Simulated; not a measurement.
# AlBW (P1): further runs, part 2 of 2

### Step 3. Relaxation of cell and atoms, PBE, target pressure 2 GPa, at which the enthalpy is minimised (all atoms moved at random, sigma 0.02 Å a component)

Input file input.yaml:

```yaml
crystal:
  lattice:
    - [1.6008, -6.95295, 0.0]
    - [1.6008, 6.95295, 0.0]
    - [0.0, 0.0, 3.102]
  atoms:
    - { symbol: Al, position: [0.69730655, 0.30326303, 0.24143251] }
    - { symbol: Al, position: [0.30022332, 0.70045526, 0.75080495] }
    - { symbol: B, position: [0.54295574, 0.46963663, 0.25695196] }
    - { symbol: B, position: [0.46236735, 0.53640701, 0.75408976] }
    - { symbol: W, position: [0.07641173, 0.89569594, 0.76144357] }
    - { symbol: W, position: [0.92073531, 0.09454213, 0.23527725] }
hamiltonian:
  xc: pbe
  pseudopotentials: { kind: paw }
kpoints:
  mp_grid: { grid: [9, 9, 9] }
scf:
  occupations: { method: fermi_dirac, width: 0.05 }
output:
  forces: true
  stress: true
  eigenvalues: true
relax:
  f_tol: 0.01
  max_steps: 40
  cell: { stress_tol: 0.05, p_target: 2.0 }
```

Potentials or basis: built-in PAW.

Command:

```
> dft run input.yaml --threads 2 --pin off --max-ram 5632MiB --backend cpu --events-out ev --progress --plain --runs-dir out
```

Output:

```text
Warning: RAYON_NUM_THREADS=2 ignored (pool sized by the plan → 2); use --threads N
basis.fft_grid_basis auto: the FFT boxes are laid along the combinations [[1, 1, 0], [0, 1, 0], [0, 0, 1]] of the cell's own vectors, 3.202, 7.135 and 3.102 Å long. The dense box has 24×48×24 points. Along the cell's own vectors, as sized, it would have 48×48×24, 2.00 times as many. basis.fft_grid_basis: typed keeps the cell's own vectors: state it where this run's energies or levels are differenced outside the engine with another run's, or held beside a run that keeps those vectors.
Engine: dft, x86_64-unknown-linux-gnu
Pseudopotentials: kind: paw
Pseudopotential: Al, paw, valence charge 3, recommended cutoff 420 eV (normal), Al.paw
Pseudopotential: B, paw, valence charge 3, recommended cutoff 420 eV (normal), B.paw
Pseudopotential: W, paw, valence charge 14, recommended cutoff 420 eV (normal), W.paw
[... 140 lines left out ...]
  k-point 2: bands = ["-57.5236", "-57.5061", "-21.9545", "-21.8911", "-21.8299", "-21.7875", "-21.7585", "-21.6363", "3.6807", "7.4823", "7.5852", "9.5525", "12.1624", "12.3351", "12.9110", "12.9340", "13.9933", "14.4491", "16.0950", "16.3330", "16.8229", "16.9015", "19.0988", "19.6621", "19.8115", "19.9847"]
  k-point 364: bands = ["-57.5232", "-57.5018", "-22.0186", "-21.9556", "-21.9373", "-21.7800", "-21.6783", "-21.6156", "4.5068", "7.3719", "8.8042", "10.0100", "11.0232", "11.1709", "12.1979", "13.0414", "14.4058", "14.5445", "15.1216", "15.3098", "17.4424", "17.8882", "18.6173", "19.1927", "19.8730", "20.6129"]
--- Relaxed structure (5 steps of the walk, 5 accepted, 1 SCFs on fresh bases) ---
  F+E_penalty+E_count = -22158.28399249 eV   max|allowed force component| = 4.469e-3 eV/Å   (the final SCF, on the basis selected at the relaxed cell)
  cell:  # Å, volume = 69.7300 Å³
    - [1.6062523685931365, -6.9797836428325395, -4.092935578230385e-6]
    - [1.6062361991194902, 6.979779920082712, 2.368509321623215e-6]
    - [-1.670780312342404e-6, 1.4413595725084938e-6, 3.1098268976963173]
  atoms:
    - { symbol: Al, position: [0.7000243568785207, 0.2999725391331498, 0.25000268135734194] }
    - { symbol: Al, position: [0.29997520224601787, 0.7000268838246285, 0.7500000416691714] }
    - { symbol: B, position: [0.5341590418088542, 0.4658538931699018, 0.24999847712957243] }
    - { symbol: B, position: [0.4658407105642821, 0.5341456823905687, 0.7499983158316259] }
    - { symbol: W, position: [0.09039198010768781, 0.9096098506209721, 0.7500005301629464] }
    - { symbol: W, position: [0.9096087083946368, 0.09039115086077835, 0.24999995384934182] }
```

Run time: 4.1 min. Hardware: 2 threads of Intel Xeon at 2.70GHz, shared host; peak memory 0.85 GiB.

Results:

```
Free energy                                            : -22158.2840 eV
Relaxed volume                                         : 11.62 Å³/atom
Relaxed cell                                           : a = 7.162 Å, b = 7.162 Å, c = 3.110 Å, α = 90.00°, β = 90.00°, γ = 154.08°
Space group after relaxing (to 0.05 Å)                 : Cmcm (No. 63)
Energy change on relaxing (the enthalpy is what falls) : -23.5 meV/atom
Ionic steps                                            : 6
Pressure after relaxing                                : 2.0 GPa
Largest force after relaxing                           : 0.004 eV/Å
Band gap on the k mesh                                 : none (metal or under the smearing width)
```

Forces on the atoms (eV/Å):
```
Al   0.000 -0.004  0.000
Al   0.000  0.004  0.000
B    0.000 -0.001  0.000
B    0.000  0.001  0.000
W    0.000  0.003  0.000
W    0.000 -0.003  0.000
```

The path:
```
step  energy change (eV)  largest force (eV/Å)  volume (Å³)
   1              0.0000                1.4007        69.05
   2             -0.1061                0.5953        69.75
   3             -0.1284                0.2729        69.89
   4             -0.1401                0.0294        69.73
   5             -0.1403                0.0045        69.73
   6             -0.1408                0.0045        69.73
```

Final structure:
```xyz
6
Lattice="1.6063 -6.9798 0.0000 1.6062 6.9798 0.0000 0.0000 0.0000 3.1098" Properties=species:S:1:pos:R:3 pbc="T T T"
Al    1.6062   -2.7923    0.7775
Al    1.6062    2.7923    2.3324
B     1.6063   -0.4768    0.7775
B     1.6062    0.4768    2.3324
W     1.6062    5.7180    2.3324
W     1.6063   -5.7180    0.7775
```

Levels at points of the mesh, in eV from the Fermi level:
```csv
k point,band 18,band 19,band 20,band 21,band 22,band 23
"(0.00, 0.00, 0.00)",-0.65,0.09,0.38,1.04,1.12,2.04
```

Caveat: the plane-wave basis is chosen anew once the cell has moved, so the energies of steps on either side of that aren't comparable.

### Step 4. Relaxation of cell and atoms, PBE, target pressure 5 GPa, at which the enthalpy is minimised (all atoms moved at random, sigma 0.02 Å a component)

Changes to input.yaml since step 3:

```diff
@@ -23,2 +23,6 @@
   eigenvalues: true
+  write_density: true
+  write_potential: true
+  elf: true
+  volumetric_format: npy
 relax:
@@ -26,2 +30,2 @@
   max_steps: 40
-  cell: { stress_tol: 0.05, p_target: 2.0 }
+  cell: { stress_tol: 0.05, p_target: 5.0 }
```

Command:

```
> dft run input.yaml --threads 2 --pin off --max-ram 5632MiB --backend cpu --events-out ev --progress --plain --runs-dir out
```

Wall time 4.7 min (2 threads of Intel Xeon at 2.70GHz, shared host); peak memory 0.84 GiB.

It converged, with:

```yaml
Free_energy: -22158.2655 eV
Relaxed_volume: 11.48 Å³/atom
Relaxed_cell: a = 7.128 Å, b = 7.128 Å, c = 3.098 Å, α = 90.00°, β = 90.00°, γ = 154.06°
Space_group_after_relaxing_to_0.05_Å: Cmcm (No. 63)
Energy_change_on_relaxing_the_enthalpy_is_what_falls: -20.4 meV/atom
Ionic_steps: 7
Pressure_after_relaxing: 5.0 GPa
Band_gap_on_the_k_mesh: none (metal or under the smearing width)
```

Forces in eV/Å, atoms in the order of the input:
```
Al   0.000 -0.001  0.000
Al   0.000  0.001  0.000
B    0.000  0.000  0.000
B    0.000  0.000  0.000
W    0.000  0.003  0.000
W    0.000 -0.003  0.000
```

Step by step:
```csv
step,energy change (eV),largest force (eV/Å),volume (Å³)
1,0.0000,1.4007,69.05
2,-0.0709,0.7282,68.54
3,-0.1047,0.3557,69.16
4,-0.1242,0.0450,68.95
5,-0.1220,0.0031,68.86
6,-0.1224,0.0026,68.87
7,-0.1223,0.0026,68.87
```

Final structure:
```cif
data_structure
_symmetry_space_group_name_H-M 'P 1'
_symmetry_Int_Tables_number 1
_cell_length_a 7.1285
_cell_length_b 7.1285
_cell_length_c 3.0984
_cell_angle_alpha 90.000
_cell_angle_beta 90.000
_cell_angle_gamma 154.059
_cell_volume 68.87
loop_
_atom_site_label
_atom_site_type_symbol
_atom_site_fract_x
_atom_site_fract_y
_atom_site_fract_z
_atom_site_occupancy
Al1 Al 0.70034 0.29966 0.25000 1
Al2 Al 0.29966 0.70034 0.75000 1
B1 B 0.53433 0.46568 0.25000 1
B2 B 0.46567 0.53432 0.75000 1
W1 W 0.09065 0.90935 0.75000 1
W2 W 0.90935 0.09065 0.25000 1
```

Levels at points of the mesh, in eV from the Fermi level:
```
           k point  band 16  band 17  band 18  band 19  band 20  band 21  band 22  band 23  band 24  band 25
(0.00, 0.00, 0.00)    -4.11    -3.08    -0.66     0.09     0.40     1.06     1.13     2.07     2.41     3.18
```

Caveat: the plane-wave basis is chosen anew once the cell has moved, so the energies of steps on either side of that aren't comparable.

### Step 5. Relaxation of cell and atoms, PBE, target pressure 10 GPa, at which the enthalpy is minimised (all atoms moved at random, sigma 0.02 Å a component)

Changes to input.yaml since step 4:

```diff
@@ -30,2 +30,2 @@
   max_steps: 40
-  cell: { stress_tol: 0.05, p_target: 5.0 }
+  cell: { stress_tol: 0.05, p_target: 10.0 }
```

Command:

```
> dft run input.yaml --threads 2 --pin off --max-ram 5632MiB --backend cpu --events-out ev --progress --plain --runs-dir out
```

Wall time 3.9 min (2 threads of Intel Xeon at 2.70GHz, shared host); peak memory 0.83 GiB.

Results (log left out):

- Free energy: -22158.2045 eV
- Relaxed volume: 11.26 Å³/atom
- Relaxed cell: a = 7.079 Å, b = 7.079 Å, c = 3.080 Å, α = 90.00°, β = 90.00°, γ = 154.05°
- Space group after relaxing (to 0.05 Å): Cmcm (No. 63)
- Energy change on relaxing (the enthalpy is what falls): -10.2 meV/atom
- Ionic steps: 6
- Pressure after relaxing: 10.0 GPa
- Largest force after relaxing: 0.008 eV/Å
- Band gap on the k mesh: none (metal or under the smearing width)

Forces in eV/Å, atoms in the order of the input:
```
Al   0.000  0.008  0.000
Al   0.000 -0.008  0.000
B   -0.001 -0.002  0.000
B    0.001  0.002  0.000
W    0.000 -0.004  0.000
W    0.000  0.004 -0.001
```

Step by step:
```csv
step,energy change (eV),largest force (eV/Å),volume (Å³)
1,0.0000,1.4007,69.05
2,0.0661,0.9923,66.56
3,-0.0527,0.2526,67.48
4,-0.0683,0.0549,67.67
5,-0.0624,0.0078,67.56
6,-0.0614,0.0078,67.56
```

Final structure:
```xyz
6
Lattice="1.5897 -6.8982 0.0000 1.5897 6.8982 0.0000 0.0000 0.0000 3.0805" Properties=species:S:1:pos:R:3 pbc="T T T"
Al    1.5897   -2.7700    0.7701
Al    1.5897    2.7700    2.3104
B     1.5898   -0.4767    0.7701
B     1.5896    0.4767    2.3104
W     1.5897    5.6428    2.3104
W     1.5897   -5.6428    0.7701
```

Levels at points of the mesh, in eV from the Fermi level:
| k point | band 18 | band 19 | band 20 | band 21 | band 22 | band 23 |
| --- | --- | --- | --- | --- | --- | --- |
| (0.00, 0.00, 0.00) | -0.66 | 0.10 | 0.43 | 1.10 | 1.15 | 2.12 |

Caveat: the plane-wave basis is chosen anew once the cell has moved, so the energies of steps on either side of that aren't comparable. The run has no spin-orbit coupling, so splittings on W are missing.

### Step 6. Summary

| cell | target pressure (GPa) | gap on the mesh (eV) | pressure (GPa) |
| --- | --- | --- | --- |
| relaxed from: all atoms moved at random, sigma 0.02 Å a component | 0 | none | 0.0 |
| relaxed to 2 GPa from: all atoms moved at random, sigma 0.02 Å a component | 2 | none | 2.0 |
| relaxed to 5 GPa from: all atoms moved at random, sigma 0.02 Å a component | 5 | none | 5.0 |
| relaxed to 10 GPa from: all atoms moved at random, sigma 0.02 Å a component | 10 | none | 10.0 |

Alike in all rows: task relaxation of cell and atoms; level PBE; potentials or basis built-in PAW; no spin polarisation; k mesh 9 × 9 × 9; cutoff (eV) 420; smearing fermi-dirac 0.05 eV.

Caveats: the plane-wave basis is chosen anew once the cell has moved, so the energies of steps on either side of that aren't comparable.

Total energies depend on the potentials used, so only differences within one code and one set of settings carry meaning.
